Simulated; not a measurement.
# BN: a line through a two-coordinate scan

Computed with an electronic-structure code (DFT PBE, scalar-relativistic, plane waves, PAW, unless a step's input says otherwise).

**1. The structure to begin with**

Symmetry: P6_3mc, No. 186, hexagonal system. The conventional cell has a = 2.555 Å, b = 2.555 Å, c = 4.225 Å, α = 90.00°, β = 90.00°, γ = 120.00°. Around B (site symmetry 3m) lie 4 N at 1.57 to 1.58 Å. N (site symmetry 3m) is surrounded by 4 B at 1.57 to 1.58 Å.

Coordinates:

```
CELL_PARAMETERS angstrom
2.55462 0.00000 0.00000
-1.27731 2.21237 0.00000
0.00000 0.00000 4.22455
ATOMIC_POSITIONS crystal
B 0.66667 0.33333 0.99981
B 0.33333 0.66667 0.49981
N 0.66667 0.33333 0.62519
N 0.33333 0.66667 0.12519
```

It goes back to a database entry, which need not be the stable form.

This cell was relaxed beforehand with the same method: volume 5.97 Å³/atom, gap on the mesh 5.23 eV.

**2. Plan of the line**

Atoms count from 1 in the order of the input.

The energy is mapped over a free internal coordinate and the cell.

The axes are (1) shift of N3 along [0 0 1], its symmetry partners moved as symmetry demands (measured in the relaxed cell): 11 values from −0.25 Å; (2) c/a of the conventional cell at fixed volume: 11 values from 1.521 to 1.786.

Nothing else is relaxed (all other coordinates fixed). Energies count from the relaxed crystal. Points are written as (first, second).

**3. Grid point (−0.25 Å, 1.627)**

Contents of input.yaml:

```yaml
crystal:
  lattice:
    - [2.5684090208, 0.0, 0.0]
    - [-1.2842045104, 2.2243074593, 0.0]
    - [0.0, 0.0, 4.1793151586]
  atoms:
    - { symbol: B, position: [0.6666666667, 0.3333333333, 0.9998064452] }
    - { symbol: B, position: [0.3333333333, 0.6666666667, 0.4998064452] }
    - { symbol: "N", position: [0.6666666667, 0.3333333333, 0.5660156466] }
    - { symbol: "N", position: [0.3333333333, 0.6666666667, 0.0660156466] }
basis:
  ecutwfc: 520.0
kpoints:
  mp_grid: { grid: [12, 12, 6] }
hamiltonian:
  xc: pbe
scf:
  occupations: { method: gaussian, width: 0.05 }
output:
  forces: true
  stress: true
  eigenvalues: true
```

Launch:

```sh
> dft run input.yaml --threads 1 --pin off --max-ram 2048MiB --backend cpu --events-out ev --progress --plain --runs-dir out
```

What time and memory should one allow on 1 thread of Arm Neoverse V1, shared host?

About 2.7 s, with a peak of 0.3 GiB.
